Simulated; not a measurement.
**YAs: stress in a strained cell**

Aim: deform YAs (equal xx and yy strain of +2 %) and compute stress, forces and field gradients with LAPW, PAW and all-electron datasets made for the crystal.

Program: an electronic-structure code. Level of theory: DFT PBEsol, scalar-relativistic. These are calculated values, not measurements.

### 1 The system as given

Symmetry: Fm-3m, No. 225, cubic system. The conventional cell has a = 5.786 Å, b = 5.786 Å, c = 5.786 Å, α = 90.00°, β = 90.00°, γ = 90.00°. Around Y (site symmetry m-3m) lie 6 As at 2.89 Å. Around As (site symmetry m-3m) lie 6 Y at 2.89 Å.

Structure file:

```
CELL_PARAMETERS angstrom
0.00000 2.89300 2.89300
2.89300 0.00000 2.89300
2.89300 2.89300 0.00000
ATOMIC_POSITIONS crystal
Y 0.00000 0.00000 0.00000
As 0.50000 0.50000 0.50000
```

Atoms are numbered in the order of the input: Y1, As2.

### 2 The deformed structure

Space group Fm-3m before, I4/mmm after.

### 3 All-electron LAPW

The input, input.yaml:

```yaml
crystal:
  lattice:
    - [0.0, 2.95086, 2.893]
    - [2.95086, 0.0, 2.893]
    - [2.95086, 2.95086, 0.0]
  atoms:
    - { symbol: "Y", position: [0.0, 0.0, 0.0] }
    - { symbol: As, position: [0.5, 0.5, 0.5] }
kpoints:
  mp_grid: { grid: [12, 12, 12] }
  band_path:
    path:
      - [0.0, 0.0, 0.0]
      - [0.0, 0.5, 0.5]
      - [0.25, 0.75, 0.5]
      - [0.0, 0.5, 0.0]
      - [0.0, 0.0, 0.0]
      - [0.5, 0.5, 0.0]
      - [0.38005, 0.61995, 0.0]
      - [-0.38005, 0.38005, 0.0]
      - [0.0, 0.0, 0.0]
    npoints: 5
scf:
  occupations: { method: fermi_dirac, width: 0.05 }
hamiltonian:
  xc: pbesol
  pseudopotentials: { kind: all_electron, lapw: { basis_error: 0.00025 } }
output:
  forces: true
  stress: true
  eigenvalues: true
```

The run is started by

```bash
$ dft run input.yaml --threads 1 --pin off --max-ram 3072MiB --backend cpu --events-out ev --progress --plain --runs-dir out
```

The program printed, shortened:

```text
LAPW: plane waves up to 7.799 Å⁻¹, error target 2.5e-4 eV per atom; small_component_spin mean_spin; As in spheres of 1.449 Å, 23 of its electrons in bands, Dirac shells []; Y in spheres of 1.444 Å, 29 of its electrons in bands, Dirac shells []
[...]
Pseudopotentials: kind: all_electron
Pseudopotential: Y, LAPW, valence charge 29, Koelling and Harmon's equation, gaussian nucleus
Pseudopotential: As, LAPW, valence charge 23, Koelling and Harmon's equation, gaussian nucleus
Functional definition: PBEsol
[...]
Crystal: 2 atoms, lattice volume = 50.382 Å³
Basis set: ecut = 231.72096468860437 eV, 411 PW (Γ), exchange–correlation at level 2
Bands: 32, of which v1, the nominal top of the filled ones, is band 26 counted from 1 (25 counted from 0)
Symmetry: 16 space group operations
Space group: I4/mmm (ITA 139), of the structure as read, at distance tolerance 3.7e-5 Å
k-points: 163 of 1728
[...]
SCF iter   1: F=—  HF=-153550.004367 eV  |F-HF|=—  |Δ(HF+E_count)|=         —  Δρ=3.02e-2  dr2=9.79e-1  ethr=1.88e-3  ⟨swp⟩=2.0  Hψ=31064  notcnv=0
[...]
the basis was enlarged: its passes take 221.7 KiB over the memory plan, 1 of 1 planned eigensolver slots
[...]
SCF iter  10: F=-153549.708649 eV  HF=-153549.708649 eV  |F-HF|=2.39e-9  |Δ(HF+E_count)|=   1.12e-8  Δρ=3.77e-6  dr2=9.80e-9  ethr=3.90e-10  ⟨swp⟩=2.0  Hψ=15670  notcnv=0
[...]
NSCF: frozen V_eff on 41 k-points
SCF converged after 10 iterations
Free energy (F): -153549.708649 eV
[...]
E sigma→0 (E₀):  -153549.707590 eV
Entropy (-TS):   -0.002118 eV (-1.059 meV/atom)
Fermi energy:    11.338448 eV
[...]
--- Forces (eV/Å), atoms counted from 1 ---
  atom   1  Y      0.00000000     0.00000000     0.00000000
  atom   2  As     0.00000000     0.00000000    -0.00000000
[...]
--- Stress (GPa, compression-positive) ---
       -5.174597       0.000000       0.000000
        0.000000      -5.174597       0.000000
        0.000000       0.000000      -2.461078
  P = ⅓ Tr σ = -4.2701 GPa (-42.701 kbar)
--- Band table (eV; the first three rows and the last of 163) ---
[...]
```

Run time: 58 s. Hardware: 1 thread of Arm Neoverse V1, shared host; peak memory 0.72 GiB.

In short: pressure -4.27 GPa; no gap.

### 4 Frozen-core PAW

The input, input.yaml:

```yaml
crystal:
  lattice:
    - [0.0, 2.95086, 2.893]
    - [2.95086, 0.0, 2.893]
    - [2.95086, 2.95086, 0.0]
  atoms:
    - { symbol: "Y", position: [0.0, 0.0, 0.0] }
    - { symbol: As, position: [0.5, 0.5, 0.5] }
kpoints:
  mp_grid: { grid: [12, 12, 12] }
scf:
  occupations: { method: fermi_dirac, width: 0.05 }
hamiltonian:
  xc: pbesol
  pseudopotentials: { kind: paw }
output:
  forces: true
  stress: true
  eigenvalues: true
  efg: { contact_densities: true }
  write_density: true
  write_potential: true
  elf: true
  volumetric_format: npy
```

The run is started by

```bash
$ dft run input.yaml --threads 1 --pin off --max-ram 3072MiB --backend cpu --events-out ev --progress --plain --runs-dir out
```

The program printed, shortened:

```text
Y: output.efg is read without spin–orbit coupling, which moves field gradients at and beside such atoms by some per cent and up to a factor of two; PAW files take it under magnetization.noncollinear and magnetization.spin_orbit
[...]
Pseudopotentials: kind: paw
Pseudopotential: Y, paw, valence charge 11, recommended cutoff 420 eV (normal)
Pseudopotential: As, paw, valence charge 15, recommended cutoff 420 eV (normal)
[... 1 set-up line as earlier in the session ...]
[...]
Crystal: 2 atoms, lattice volume = 50.382 Å³
Basis set: ecut = 420 eV, 957 PW (Γ), exchange–correlation on 60×60×60 points (8 copies of the dense FFT grid, shifted against one another)
Bands: 17, of which v1, the nominal top of the filled ones, is band 13 counted from 1 (12 counted from 0)
[... 2 set-up lines as earlier in the session ...]
k-points: 163 of 1728
[...]
  atom   1  Y     -0.00000000    -0.00000000     0.00000000
  atom   2  As     0.00000000    -0.00000000    -0.00000000
[...]
--- Stress (GPa, compression-positive) ---
       -5.178112       0.000000       0.000000
        0.000000      -5.178112      -0.000000
        0.000000      -0.000000      -2.464779
  P = ⅓ Tr σ = -4.2737 GPa (-42.737 kbar)
--- PAW observables at the nuclei: V_zz in 10²¹ V/m², potentials from the cell's mean, atoms counted from 1 ---
  atom   1  Y  V_zz =    -1.879697   η = 0.0000   by run symmetry: allowed
            electrostatic potential = -5715.046902 V   contact ρ = 443146.042411 e/Å³
  atom   2  As V_zz =    -1.720847   η = 0.0000   by run symmetry: allowed
            electrostatic potential = -4517.166425 V   contact ρ = 235046.786514 e/Å³
--- Band table (eV; the first three rows and the last of 163) ---
  k-point 0: bands = ["-32.3262", "-24.3530", "-24.3488", "-24.3401", "-24.3359", "-24.3359", "-12.2894", "-12.2894", "-12.2818", "-0.7826", "10.5278", "10.5278", "10.5735", "11.4020", "11.4020", "11.5472", "12.1397"]
[...]
```

Run time: 10 s. Hardware: 1 thread of Arm Neoverse V1, shared host; peak memory 0.46 GiB.

This run gives: pressure -4.27 GPa; no gap; Vzz Y1 -1.88 (η = 0.00), As2 -1.72 (η = 0.00) (10²¹ V/m²).

The fields are shown in the conventional cell of this run's space group, carried over from its grid by interpolation.

Density in a lattice plane of the grid's cell (edges 4.17 and 5.79 Å, at 0.000 of the third edge), which holds Y and As.

Values in e/Å³, 12 rows by 8 columns:
```
 3.25  1.86  0.26  0.07  0.07  0.07  0.26  1.86
 0.69  0.35  0.09  0.05  0.05  0.05  0.09  0.35
 0.26  0.19  0.10  0.05  0.04  0.05  0.10  0.19
 0.57  0.40  0.18  0.08  0.05  0.08  0.18  0.40
 7.77  1.81  0.34  0.12  0.07  0.12  0.34  1.81
29.53  5.99  0.46  0.14  0.08  0.14  0.46  5.99
 7.77  1.81  0.34  0.12  0.07  0.12  0.34  1.81
 0.57  0.40  0.18  0.08  0.05  0.08  0.18  0.40
 0.26  0.19  0.10  0.05  0.04  0.05  0.10  0.19
 0.69  0.35  0.09  0.05  0.05  0.05  0.09  0.35
 3.25  1.86  0.26  0.07  0.07  0.07  0.26  1.86
 3.11  3.05  0.46  0.09  0.08  0.09  0.46  3.05
```
Columns run along the first of these edges and rows up along the second, over one cell in 8 and 12 even steps from the bottom left corner. Atoms in the plane (fractional): Y at (0.00, 0.00), As at (0.00, 0.50).

ELF in the same plane.

Ten even steps from '0' (0.04) to '9' (0.86):
```
789951001110015998
999720001110002799
875200000100000257
211000000000000011
433332110001123333
887765311011356778
777887531113578877
556788642124688765
124678742124787642
213678752125787631
124678742124787642
556788642124688765
777887531113578877
887765311011356778
433332110001123333
211000000000000011
875200000100000257
999720001110002799
789951001110015998
369971001110017996
```
Columns run along the first of these edges and rows up along the second, over one cell in 18 and 20 even steps from the bottom left corner. Atoms in the plane (fractional): Y at (0.00, 0.00), As at (0.00, 0.50).

Both are smooth fields of the valence electrons: close to the nuclei they are not physical.

The highest ELF values outside the cores: 0.72 beside As, off the lines to its neighbours, 1.2 Å from As.

### 5 All-electron PAW on datasets made for the crystal

input.yaml: that of step 4 with these lines changed.

```diff
@@ -14,3 +14,3 @@
   xc: pbesol
-  pseudopotentials: { kind: paw }
+  pseudopotentials: { kind: all_electron, datasets: crystal }
 output:
@@ -20,5 +20 @@
   efg: { contact_densities: true }
-  write_density: true
-  write_potential: true
-  elf: true
-  volumetric_format: npy
```

The run is started by

```bash
$ dft run input.yaml --threads 1 --pin off --max-ram 3072MiB --backend cpu --events-out ev --progress --plain --runs-dir out
```

The program printed, shortened:

```text
[...]
Y: output.efg is read without spin–orbit coupling, which moves field gradients at and beside such atoms by some per cent and up to a factor of two; PAW files take it under magnetization.noncollinear and magnetization.spin_orbit
[...]
[... 1 set-up line as earlier in the session ...]
Pseudopotential: Y, paw, valence charge 11, recommended cutoff 280 eV (normal), Koelling and Harmon's equation, gaussian nucleus
Pseudopotential: As, paw, valence charge 15, recommended cutoff 280 eV (normal), Koelling and Harmon's equation, gaussian nucleus
[... 1 set-up line as earlier in the session ...]
[...]
Crystal: 2 atoms, lattice volume = 50.382 Å³
Basis set: ecut = 280 eV, 535 PW (Γ), exchange–correlation on 48×48×48 points (8 copies of the dense FFT grid, shifted against one another)
Bands: 17, of which v1, the nominal top of the filled ones, is band 13 counted from 1 (12 counted from 0)
[... 1 set-up line as earlier in the session ...]
[...]
--- Forces (eV/Å), atoms counted from 1 ---
  atom   1  Y     -0.00000000     0.00000000    -0.00000000
  atom   2  As     0.00000000     0.00000000     0.00000000
[...]
--- Stress (GPa, compression-positive) ---
       -5.174818       0.000000       0.000000
        0.000000      -5.174818       0.000000
        0.000000       0.000000      -2.461668
  P = ⅓ Tr σ = -4.2704 GPa (-42.704 kbar)
--- PAW observables at the nuclei: V_zz in 10²¹ V/m², potentials from the cell's mean, atoms counted from 1 ---
  atom   1  Y  V_zz =    -1.857526   η = 0.0000   by run symmetry: allowed
            electrostatic potential = -5713.155433 V   contact ρ = 443210.863473 e/Å³
  atom   2  As V_zz =    -1.724275   η = 0.0000   by run symmetry: allowed
            electrostatic potential = -4515.485173 V   contact ρ = 235115.954503 e/Å³
--- Band table (eV; the first three rows and the last of 163) ---
  k-point 0: bands = ["-31.0950", "-23.1187", "-23.1151", "-23.1057", "-23.1019", "-23.1019", "-11.0572", "-11.0572", "-11.0498", "0.4485", "11.7591", "11.7591", "11.8046", "12.6331", "12.6331"]
[...]
```

Run time: 24 s. Hardware: 1 thread of Arm Neoverse V1, shared host; peak memory 0.7 GiB.

This run gives: pressure -4.27 GPa; no gap; Vzz Y1 -1.86 (η = 0.00), As2 -1.72 (η = 0.00) (10²¹ V/m²).

### 6 Side by side

Stress (GPa, compression positive):

```csv
method,xx,yy,zz,yz,xz,xy
LAPW,-5.17,-5.17,-2.46,0.00,0.00,0.00
PAW,-5.18,-5.18,-2.46,0.00,0.00,0.00
crystal datasets,-5.17,-5.17,-2.46,0.00,0.00,0.00
```

| method | pressure (GPa) | Vzz Y1 (10²¹ V/m²) | Vzz As2 (10²¹ V/m²) | SCF cycles, all passes |
| --- | --- | --- | --- | --- |
| LAPW | -4.27 | – | – | 10 |
| PAW | -4.27 | -1.88 | -1.72 | 6 |
| crystal datasets | -4.27 | -1.86 | -1.72 | 10 |

### 7 Results

| quantity | value |
| --- | --- |
| pressure | LAPW -4.27, PAW -4.27, crystal datasets -4.27 GPa |
| largest shear or deviatoric stress (LAPW) | 1.81 GPa |

In words: The largest part of the stress beyond the pressure is 1.81 GPa in size, in the zz component; the atoms are carried along and not relaxed. No run of the undeformed cell stands beside it, so the pressure holds what the given cell had before the change. PAW: stress within 0.01 GPa of LAPW. Crystal datasets: stress within 0.01 GPa of LAPW.
